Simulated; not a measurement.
**BN: a stacking-fault curve**

The task, for BN: slide the crystal rigidly across a (0 0 1) plane.

Computed with an electronic-structure code (DFT r2SCAN, scalar-relativistic, plane waves, PAW, unless a step's input says otherwise).

### 1 The starting structure

The structure is hexagonal, space group P6_3mc (No. 186). Conventional cell: a = 2.554 Å, b = 2.554 Å, c = 4.227 Å, α = 90.00°, β = 90.00°, γ = 120.00°. B (site symmetry 3m) has 4 N at 1.57 to 1.58 Å as nearest neighbours. Around N (site symmetry 3m) lie 4 B at 1.57 to 1.58 Å.

As a file:

```cif
data_structure
_symmetry_space_group_name_H-M 'P6_3mc'
_symmetry_Int_Tables_number 186
_cell_length_a 2.5539
_cell_length_b 2.5539
_cell_length_c 4.2269
_cell_angle_alpha 90.000
_cell_angle_beta 90.000
_cell_angle_gamma 120.000
_cell_volume 23.88
loop_
_atom_site_label
_atom_site_type_symbol
_atom_site_symmetry_multiplicity
_atom_site_Wyckoff_symbol
_atom_site_fract_x
_atom_site_fract_y
_atom_site_fract_z
_atom_site_occupancy
B1 B 2 b 0.66667 0.33333 0.00028 1
N1 N 2 b 0.66667 0.33333 0.37472 1
```

It goes back to an entry of the Materials Project, which need not be the stable form.

No relaxation comes first: the listed cell is the starting point.

### 2 Zero of energy

The cell is repeated 3 times, 12 atoms in all. The reference gives a free energy of -3263.7952 eV, pressure -4.74 GPa, largest force 0.025 eV/Å and gap on the mesh 5.95 eV. It was computed beforehand with the settings of the runs below.

### 3 Setting up a stacking-fault curve

The cut lies on the cell's a–b face, a (0 0 1) plane of area 5.65 Å², between layers 1.58 Å apart (N below, B above); the cell is 12.7 Å thick. Vector c is tilted by f times 1·a + 1·b (length 4.424 Å) with the atoms' Cartesian places fixed: one unrelaxed fault per cell.

### 4 At f = 0.167

input.yaml

```yaml
crystal:
  lattice:
    - [-2.5539396017, 0.0, 0.0]
    - [-1.2769698008, -2.2117765748, 0.0]
    - [-0.6386125974, -0.368703155, 12.680565]
  atoms:
    - { symbol: B, position: [0.6284854764, 0.6284854764, 0.2290413333] }
    - { symbol: B, position: [0.5729188097, 0.5729188097, 0.5623746667] }
    - { symbol: B, position: [0.5173521431, 0.5173521431, 0.895708] }
    - { symbol: B, position: [0.3229354764, 0.3229354764, 0.0623746667] }
    - { symbol: B, position: [0.2673688097, 0.2673688097, 0.395708] }
    - { symbol: B, position: [0.2118021431, 0.2118021431, 0.7290413333] }
    - { symbol: "N", position: [0.6492923036, 0.6492923036, 0.1042253333] }
    - { symbol: "N", position: [0.5937256369, 0.5937256369, 0.4375586667] }
    - { symbol: "N", position: [0.5381589703, 0.5381589703, 0.770892] }
    - { symbol: "N", position: [0.1770423036, 0.1770423036, 0.9375586667] }
    - { symbol: "N", position: [0.2881756369, 0.2881756369, 0.270892] }
    - { symbol: "N", position: [0.2326089703, 0.2326089703, 0.6042253333] }
basis:
  ecutwfc: 500
kpoints:
  mp_grid: { grid: [10, 10, 2] }
hamiltonian:
  xc: r2scan
scf:
  occupations: { method: gaussian, width: 0.05 }
output:
  forces: true
  stress: true
  eigenvalues: true
```

The run is started by

```console
$ dft run input.yaml --threads 2 --pin off --max-ram 5120MiB --backend cpu --events-out ev --progress --plain --runs-dir out
```

What it wrote, cut to the lines that bear on the results:

```text
Warning: RAYON_NUM_THREADS=2 ignored (pool sized by the plan → 2); use --threads N
[...]
Pseudopotentials: kind: paw
Pseudopotential: B, paw, valence charge 3, recommended cutoff 500 eV (meta_gga), B.paw
Pseudopotential: N, paw, valence charge 5, recommended cutoff 500 eV (meta_gga), N.paw
Functional definition: r2SCAN
[...]
Crystal: 12 atoms, lattice volume = 71.629 Å³
Basis set: ecut = 500 eV, 1835 PW (Γ), exchange–correlation on 80×80×384 points (64 copies of the dense FFT grid, shifted against one another)
Bands: 36, of which v1, the nominal top of the filled ones, is band 24 counted from 1 (23 counted from 0)
Symmetry: 2 space group operations
Space group: Cm (ITA 8), of the structure as read, at distance tolerance 4.2e-5 Å
k-points: 62 of 200 (time reversal used)
[...]
SCF iter   1: F=—  HF=-3261.851666 eV  |F-HF|=—  |Δ(HF+E_count)|=         —  Δρ=1.09e-2  dr2=7.70e-2  dr2_τ=1.85e0  ethr=1.77e-3  ⟨swp⟩=6.1  Hψ=10355  notcnv=0  defer=121
[...]
SCF iter   9: F=-3262.401045 eV  HF=-3262.401045 eV  |F-HF|=9.61e-9  |Δ(HF+E_count)|=   6.66e-8  Δρ=7.75e-6  dr2=1.06e-8  dr2_τ=1.84e-9  ethr=2.08e-10  ⟨swp⟩=9.0  Hψ=8187  notcnv=0
[...]
SCF converged after 9 iterations
Free energy (F): -3262.401045 eV
[...]
E sigma→0 (E₀):  -3262.401045 eV
Fermi energy:    13.268192 eV
[...]
--- Forces (eV/Å), atoms counted from 1 ---
  atom   1  B      0.06067077     0.03502828     0.21413929
  atom   2  B     -0.00126101    -0.00072805     0.14573897
  atom   3  B     -0.39298557    -0.22689033    -0.03312537
  atom   4  B      2.72152235     1.57127166     0.47899475
  atom   5  B     -0.00398920    -0.00230317     0.14760006
  atom   6  B     -0.02193576    -0.01266462     0.16053900
  atom   7  N     -0.08707759    -0.05027427     0.04196953
  atom   8  N      0.00046166     0.00026654    -0.14574630
[...]
--- Stress (GPa, compression-positive) ---
       -9.380627      -4.480538      10.804058
       -4.480538      -4.206948       6.237726
       10.804062       6.237728      -0.927932
  P = ⅓ Tr σ = -4.8385 GPa (-48.385 kbar)
--- Band table (eV; the first three rows and the last of 62) ---
[...]
```

Run time: 29 s. Hardware: 2 threads of Intel Xeon at 2.50GHz (Skylake/Cascade Lake), shared host; peak memory 0.55 GiB.

### 5 f = 0.333

input.yaml

```yaml
crystal:
  lattice:
    - [-2.5539396017, 0.0, 0.0]
    - [-1.2769698008, -2.2117765748, 0.0]
    - [-1.2768421039, -0.7371851324, 12.680565]
  atoms:
    - { symbol: B, position: [0.5903271903, 0.5903271903, 0.2290413333] }
    - { symbol: B, position: [0.4792271903, 0.4792271903, 0.5623746667] }
    - { symbol: B, position: [0.3681271903, 0.3681271903, 0.895708] }
    - { symbol: B, position: [0.3125438569, 0.3125438569, 0.0623746667] }
    - { symbol: B, position: [0.2014438569, 0.2014438569, 0.395708] }
    - { symbol: B, position: [0.0903438569, 0.0903438569, 0.7290413333] }
    - { symbol: "N", position: [0.6319283631, 0.6319283631, 0.1042253333] }
    - { symbol: "N", position: [0.5208283631, 0.5208283631, 0.4375586667] }
    - { symbol: "N", position: [0.4097283631, 0.4097283631, 0.770892] }
    - { symbol: "N", position: [0.0208450297, 0.0208450297, 0.9375586667] }
    - { symbol: "N", position: [0.2430450297, 0.2430450297, 0.270892] }
    - { symbol: "N", position: [0.1319450297, 0.1319450297, 0.6042253333] }
basis:
  ecutwfc: 500
kpoints:
  mp_grid: { grid: [10, 10, 2] }
hamiltonian:
  xc: r2scan
scf:
  occupations: { method: gaussian, width: 0.05 }
output:
  forces: true
  stress: true
  eigenvalues: true
```

The run is started by

```console
$ dft run input.yaml --threads 2 --pin off --max-ram 5120MiB --backend cpu --events-out ev --progress --plain --runs-dir out
```

What it wrote, cut to the lines that bear on the results:

```text
[...]
SCF converged after 9 iterations
Free energy (F): -3261.057765 eV
[...]
E sigma→0 (E₀):  -3261.057765 eV
Fermi energy:    12.854901 eV
[...]
--- Forces (eV/Å), atoms counted from 1 ---
  atom   1  B     -0.00004236    -0.00002445     0.30628798
  atom   2  B      0.00000060     0.00000035     0.24888514
  atom   3  B     -0.00022395    -0.00012930    -0.01838001
  atom   4  B      0.00068150     0.00039346     1.76876373
  atom   5  B     -0.00000728    -0.00000420     0.24756661
  atom   6  B     -0.00000671    -0.00000387     0.30101373
  atom   7  N     -0.00021051    -0.00012154    -0.27394500
  atom   8  N      0.00000046     0.00000026    -0.24919845
[...]
--- Stress (GPa, compression-positive) ---
       -9.022553      -0.002194       0.001103
       -0.002194      -9.020020       0.000637
        0.001104       0.000638       3.568732
  P = ⅓ Tr σ = -4.8246 GPa (-48.246 kbar)
--- Band table (eV; the first three rows and the last of 62) ---
[...]
```

Wall time 30 s (2 threads of Intel Xeon at 2.50GHz (Skylake/Cascade Lake), shared host); peak memory 0.55 GiB.

### 6 f = 0.500

input.yaml

```yaml
crystal:
  lattice:
    - [-2.5539396017, 0.0, 0.0]
    - [-1.2769698008, -2.2117765748, 0.0]
    - [-1.9154547013, -1.1058882874, 12.680565]
  atoms:
    - { symbol: B, position: [0.552146, 0.552146, 0.2290413333] }
    - { symbol: B, position: [0.3854793333, 0.3854793333, 0.5623746667] }
    - { symbol: B, position: [0.2188126667, 0.2188126667, 0.895708] }
    - { symbol: B, position: [0.302146, 0.302146, 0.0623746667] }
    - { symbol: B, position: [0.1354793333, 0.1354793333, 0.395708] }
    - { symbol: B, position: [-0.0311873333, -0.0311873333, 0.7290413333] }
    - { symbol: "N", position: [0.614554, 0.614554, 0.1042253333] }
    - { symbol: "N", position: [0.4478873333, 0.4478873333, 0.4375586667] }
    - { symbol: "N", position: [0.2812206667, 0.2812206667, 0.770892] }
    - { symbol: "N", position: [-0.135446, -0.135446, 0.9375586667] }
    - { symbol: "N", position: [0.1978873333, 0.1978873333, 0.270892] }
    - { symbol: "N", position: [0.0312206667, 0.0312206667, 0.6042253333] }
basis:
  ecutwfc: 500
kpoints:
  mp_grid: { grid: [10, 10, 2] }
hamiltonian:
  xc: r2scan
scf:
  occupations: { method: gaussian, width: 0.05 }
output:
  forces: true
  stress: true
  eigenvalues: true
```

The run is started by

```console
$ dft run input.yaml --threads 2 --pin off --max-ram 5120MiB --backend cpu --events-out ev --progress --plain --runs-dir out
```

What it wrote, cut to the lines that bear on the results:

```text
Warning: RAYON_NUM_THREADS=2 ignored (pool sized by the plan → 2); use --threads N
[...]
[... 4 set-up lines as earlier in the session ...]
[...]
Crystal: 12 atoms, lattice volume = 71.629 Å³
Basis set: ecut = 500 eV, 1815 PW (Γ), exchange–correlation on 80×80×384 points (64 copies of the dense FFT grid, shifted against one another)
Bands: 36, of which v1, the nominal top of the filled ones, is band 24 counted from 1 (23 counted from 0)
[... 2 set-up lines as earlier in the session ...]
k-points: 62 of 200 (time reversal used)
[...]
SCF converged after 9 iterations
Free energy (F): -3260.898959 eV
[...]
E sigma→0 (E₀):  -3260.898959 eV
Fermi energy:    12.915300 eV
[...]
--- Forces (eV/Å), atoms counted from 1 ---
  atom   1  B      0.27979956     0.16154235     0.42246426
  atom   2  B     -0.00037638    -0.00021730     0.23264667
  atom   3  B      0.66375826     0.38322101    -0.06748635
  atom   4  B     -0.20733572    -0.11970534     1.30648208
  atom   5  B      0.02078211     0.01199855     0.23694108
  atom   6  B     -0.00391324    -0.00225931     0.25778145
  atom   7  N      1.00665353     0.58119169     0.91240439
  atom   8  N      0.00213890     0.00123489    -0.23461989
[...]
--- Stress (GPa, compression-positive) ---
       -5.960022       5.725185       6.907242
        5.725185     -12.570896       3.987898
        6.907241       3.987898       8.522920
  P = ⅓ Tr σ = -3.3360 GPa (-33.360 kbar)
--- Band table (eV; the first three rows and the last of 62) ---
[...]
```

It took 28 s on 2 threads of Intel Xeon at 2.50GHz (Skylake/Cascade Lake), shared host; peak memory 0.54 GiB.

### 7 f = 0.667

input.yaml

```yaml
crystal:
  lattice:
    - [-2.5539396017, 0.0, 0.0]
    - [-1.2769698008, -2.2117765748, 0.0]
    - [-2.5540672987, -1.4745914424, 12.680565]
  atoms:
    - { symbol: B, position: [0.5139648097, 0.5139648097, 0.2290413333] }
    - { symbol: B, position: [0.2917314764, 0.2917314764, 0.5623746667] }
    - { symbol: B, position: [0.0694981431, 0.0694981431, 0.895708] }
    - { symbol: B, position: [0.2917481431, 0.2917481431, 0.0623746667] }
    - { symbol: B, position: [0.0695148097, 0.0695148097, 0.395708] }
    - { symbol: B, position: [-0.1527185236, -0.1527185236, 0.7290413333] }
    - { symbol: "N", position: [0.5971796369, 0.5971796369, 0.1042253333] }
    - { symbol: "N", position: [0.3749463036, 0.3749463036, 0.4375586667] }
    - { symbol: "N", position: [0.1527129703, 0.1527129703, 0.770892] }
    - { symbol: "N", position: [-0.2917370297, -0.2917370297, 0.9375586667] }
    - { symbol: "N", position: [0.1527296369, 0.1527296369, 0.270892] }
    - { symbol: "N", position: [-0.0695036964, -0.0695036964, 0.6042253333] }
basis:
  ecutwfc: 500
kpoints:
  mp_grid: { grid: [10, 10, 2] }
hamiltonian:
  xc: r2scan
scf:
  occupations: { method: gaussian, width: 0.05 }
output:
  forces: true
  stress: true
  eigenvalues: true
```

The run is started by

```console
$ dft run input.yaml --threads 2 --pin off --max-ram 5120MiB --backend cpu --events-out ev --progress --plain --runs-dir out
```

What it wrote, cut to the lines that bear on the results:

```text
[...]
SCF converged after 9 iterations
Free energy (F): -3259.692999 eV
[...]
E sigma→0 (E₀):  -3259.692999 eV
Fermi energy:    12.823929 eV
[...]
--- Forces (eV/Å), atoms counted from 1 ---
  atom   1  B     -0.00015549    -0.00008977     0.73036895
  atom   2  B      0.00000412     0.00000238     0.29314227
  atom   3  B     -0.00021192    -0.00012235    -0.35007761
  atom   4  B     -0.00078353    -0.00045237     2.09719840
  atom   5  B     -0.00000834    -0.00000481     0.29988753
  atom   6  B      0.00001023     0.00000590     0.29621510
  atom   7  N     -0.00044708    -0.00025812     2.51862211
  atom   8  N     -0.00000463    -0.00000268    -0.29446531
[...]
--- Stress (GPa, compression-positive) ---
      -11.539758      -0.001858      -0.006864
       -0.001858     -11.537612      -0.003963
       -0.006863      -0.003962      21.767382
  P = ⅓ Tr σ = -0.4367 GPa (-4.367 kbar)
--- Band table (eV; the first three rows and the last of 62) ---
[...]
```

It took 26 s on 2 threads of Intel Xeon at 2.50GHz (Skylake/Cascade Lake), shared host; peak memory 0.55 GiB.

### 8 At f = 0.833

input.yaml

```yaml
crystal:
  lattice:
    - [-2.5539396017, 0.0, 0.0]
    - [-1.2769698008, -2.2117765748, 0.0]
    - [-3.1922968051, -1.8430734198, 12.680565]
  atoms:
    - { symbol: B, position: [0.4758065236, 0.4758065236, 0.2290413333] }
    - { symbol: B, position: [0.1980398569, 0.1980398569, 0.5623746667] }
    - { symbol: B, position: [-0.0797268097, -0.0797268097, 0.895708] }
    - { symbol: B, position: [0.2813565236, 0.2813565236, 0.0623746667] }
    - { symbol: B, position: [0.0035898569, 0.0035898569, 0.395708] }
    - { symbol: B, position: [-0.2741768097, -0.2741768097, 0.7290413333] }
    - { symbol: "N", position: [0.5798156964, 0.5798156964, 0.1042253333] }
    - { symbol: "N", position: [0.3020490297, 0.3020490297, 0.4375586667] }
    - { symbol: "N", position: [0.0242823631, 0.0242823631, 0.770892] }
    - { symbol: "N", position: [-0.4479343036, -0.4479343036, 0.9375586667] }
    - { symbol: "N", position: [0.1075990297, 0.1075990297, 0.270892] }
    - { symbol: "N", position: [-0.1701676369, -0.1701676369, 0.6042253333] }
basis:
  ecutwfc: 500
kpoints:
  mp_grid: { grid: [10, 10, 2] }
hamiltonian:
  xc: r2scan
scf:
  occupations: { method: gaussian, width: 0.05 }
output:
  forces: true
  stress: true
  eigenvalues: true
```

The run is started by

```console
$ dft run input.yaml --threads 2 --pin off --max-ram 5120MiB --backend cpu --events-out ev --progress --plain --runs-dir out
```

What it wrote, cut to the lines that bear on the results:

```text
[...]
SCF converged after 9 iterations
Free energy (F): -3262.114830 eV
[...]
E sigma→0 (E₀):  -3262.114830 eV
Fermi energy:    13.877518 eV
[...]
--- Forces (eV/Å), atoms counted from 1 ---
  atom   1  B     -0.26357594    -0.15217564     0.29576477
  atom   2  B      0.00134772     0.00077811     0.14810879
  atom   3  B     -0.20806223    -0.12012478    -0.05171690
  atom   4  B     -2.64282681    -1.52583677     0.48320151
  atom   5  B     -0.00846480    -0.00488715     0.15243836
  atom   6  B      0.03150383     0.01818874     0.15156199
  atom   7  N     -0.73592036    -0.42488382     0.68678397
  atom   8  N     -0.00163273    -0.00094265    -0.14819802
[...]
--- Stress (GPa, compression-positive) ---
       -8.164511      -1.373575     -16.290048
       -1.373575      -6.578443      -9.405064
      -16.290045      -9.405062       2.893585
  P = ⅓ Tr σ = -3.9498 GPa (-39.498 kbar)
--- Band table (eV; the first three rows and the last of 62) ---
[...]
```

It took 29 s on 2 threads of Intel Xeon at 2.50GHz (Skylake/Cascade Lake), shared host; peak memory 0.56 GiB.

### 9 Point f = 0.083

input.yaml

```yaml
crystal:
  lattice:
    - [-2.5539396017, 0.0, 0.0]
    - [-1.2769698008, -2.2117765748, 0.0]
    - [-0.3191147532, -0.1842409887, 12.680565]
  atoms:
    - { symbol: B, position: [0.6475875236, 0.6475875236, 0.2290413333] }
    - { symbol: B, position: [0.6198208569, 0.6198208569, 0.5623746667] }
    - { symbol: B, position: [0.5920541903, 0.5920541903, 0.895708] }
    - { symbol: B, position: [0.3281375236, 0.3281375236, 0.0623746667] }
    - { symbol: B, position: [0.3003708569, 0.3003708569, 0.395708] }
    - { symbol: B, position: [0.2726041903, 0.2726041903, 0.7290413333] }
    - { symbol: "N", position: [0.6579846964, 0.6579846964, 0.1042253333] }
    - { symbol: "N", position: [0.6302180297, 0.6302180297, 0.4375586667] }
    - { symbol: "N", position: [0.6024513631, 0.6024513631, 0.770892] }
    - { symbol: "N", position: [0.2552346964, 0.2552346964, 0.9375586667] }
    - { symbol: "N", position: [0.3107680297, 0.3107680297, 0.270892] }
    - { symbol: "N", position: [0.2830013631, 0.2830013631, 0.6042253333] }
basis:
  ecutwfc: 500
kpoints:
  mp_grid: { grid: [10, 10, 2] }
hamiltonian:
  xc: r2scan
scf:
  occupations: { method: gaussian, width: 0.05 }
output:
  forces: true
  stress: true
  eigenvalues: true
```

The run is started by

```console
$ dft run input.yaml --threads 2 --pin off --max-ram 5120MiB --backend cpu --events-out ev --progress --plain --runs-dir out
```

What it wrote, cut to the lines that bear on the results:

```text
[...]
SCF converged after 9 iterations
Free energy (F): -3263.401822 eV
[...]
E sigma→0 (E₀):  -3263.401822 eV
Fermi energy:    13.966442 eV
[...]
--- Forces (eV/Å), atoms counted from 1 ---
  atom   1  B      0.07538970     0.04352626     0.08805306
  atom   2  B     -0.00080610    -0.00046540     0.06199726
  atom   3  B     -0.17660762    -0.10196446     0.00857528
  atom   4  B      1.66513752     0.96136759     0.01742949
  atom   5  B     -0.00030590    -0.00017661     0.06287826
  atom   6  B     -0.01488023    -0.00859110     0.06461145
  atom   7  N      0.03633393     0.02097741     0.02952723
  atom   8  N      0.00052671     0.00030410    -0.06195476
[...]
--- Stress (GPa, compression-positive) ---
       -6.205342      -1.797234       7.416381
       -1.797234      -4.130075       4.281850
        7.416382       4.281850      -4.206747
  P = ⅓ Tr σ = -4.8474 GPa (-48.474 kbar)
--- Band table (eV; the first three rows and the last of 62) ---
[...]
```

Run time: 28 s. Hardware: 2 threads of Intel Xeon at 2.50GHz (Skylake/Cascade Lake), shared host; peak memory 0.55 GiB.

### 10 Point f = 0.250

input.yaml

```yaml
crystal:
  lattice:
    - [-2.5539396017, 0.0, 0.0]
    - [-1.2769698008, -2.2117765748, 0.0]
    - [-0.9577273506, -0.5529441437, 12.680565]
  atoms:
    - { symbol: B, position: [0.6094063333, 0.6094063333, 0.2290413333] }
    - { symbol: B, position: [0.526073, 0.526073, 0.5623746667] }
    - { symbol: B, position: [0.4427396667, 0.4427396667, 0.895708] }
    - { symbol: B, position: [0.3177396667, 0.3177396667, 0.0623746667] }
    - { symbol: B, position: [0.2344063333, 0.2344063333, 0.395708] }
    - { symbol: B, position: [0.151073, 0.151073, 0.7290413333] }
    - { symbol: "N", position: [0.6406103333, 0.6406103333, 0.1042253333] }
    - { symbol: "N", position: [0.557277, 0.557277, 0.4375586667] }
    - { symbol: "N", position: [0.4739436667, 0.4739436667, 0.770892] }
    - { symbol: "N", position: [0.0989436667, 0.0989436667, 0.9375586667] }
    - { symbol: "N", position: [0.2656103333, 0.2656103333, 0.270892] }
    - { symbol: "N", position: [0.182277, 0.182277, 0.6042253333] }
basis:
  ecutwfc: 500
kpoints:
  mp_grid: { grid: [10, 10, 2] }
hamiltonian:
  xc: r2scan
scf:
  occupations: { method: gaussian, width: 0.05 }
output:
  forces: true
  stress: true
  eigenvalues: true
```

The run is started by

```console
$ dft run input.yaml --threads 2 --pin off --max-ram 5120MiB --backend cpu --events-out ev --progress --plain --runs-dir out
```

What it wrote, cut to the lines that bear on the results:

```text
[...]
SCF converged after 9 iterations
Free energy (F): -3261.390560 eV
[...]
E sigma→0 (E₀):  -3261.390560 eV
Fermi energy:    12.725895 eV
[...]
--- Forces (eV/Å), atoms counted from 1 ---
  atom   1  B     -0.01910708    -0.01103148     0.29719413
  atom   2  B     -0.00096801    -0.00055888     0.22296255
  atom   3  B     -0.40144796    -0.23177609    -0.03373835
  atom   4  B      2.00578371     1.15803977     1.36400263
  atom   5  B     -0.00759443    -0.00438465     0.22335168
  atom   6  B     -0.01472237    -0.00849997     0.26178363
  atom   7  N     -0.24124033    -0.13928017    -0.11034465
  atom   8  N     -0.00033916    -0.00019582    -0.22336013
[...]
--- Stress (GPa, compression-positive) ---
      -11.079672      -4.669801       6.425138
       -4.669801      -5.687450       3.709555
        6.425140       3.709556       2.674257
  P = ⅓ Tr σ = -4.6976 GPa (-46.976 kbar)
--- Band table (eV; the first three rows and the last of 62) ---
[...]
```

It took 28 s on 2 threads of Intel Xeon at 2.50GHz (Skylake/Cascade Lake), shared host; peak memory 0.55 GiB.

(Continued in part 2 of 2.)
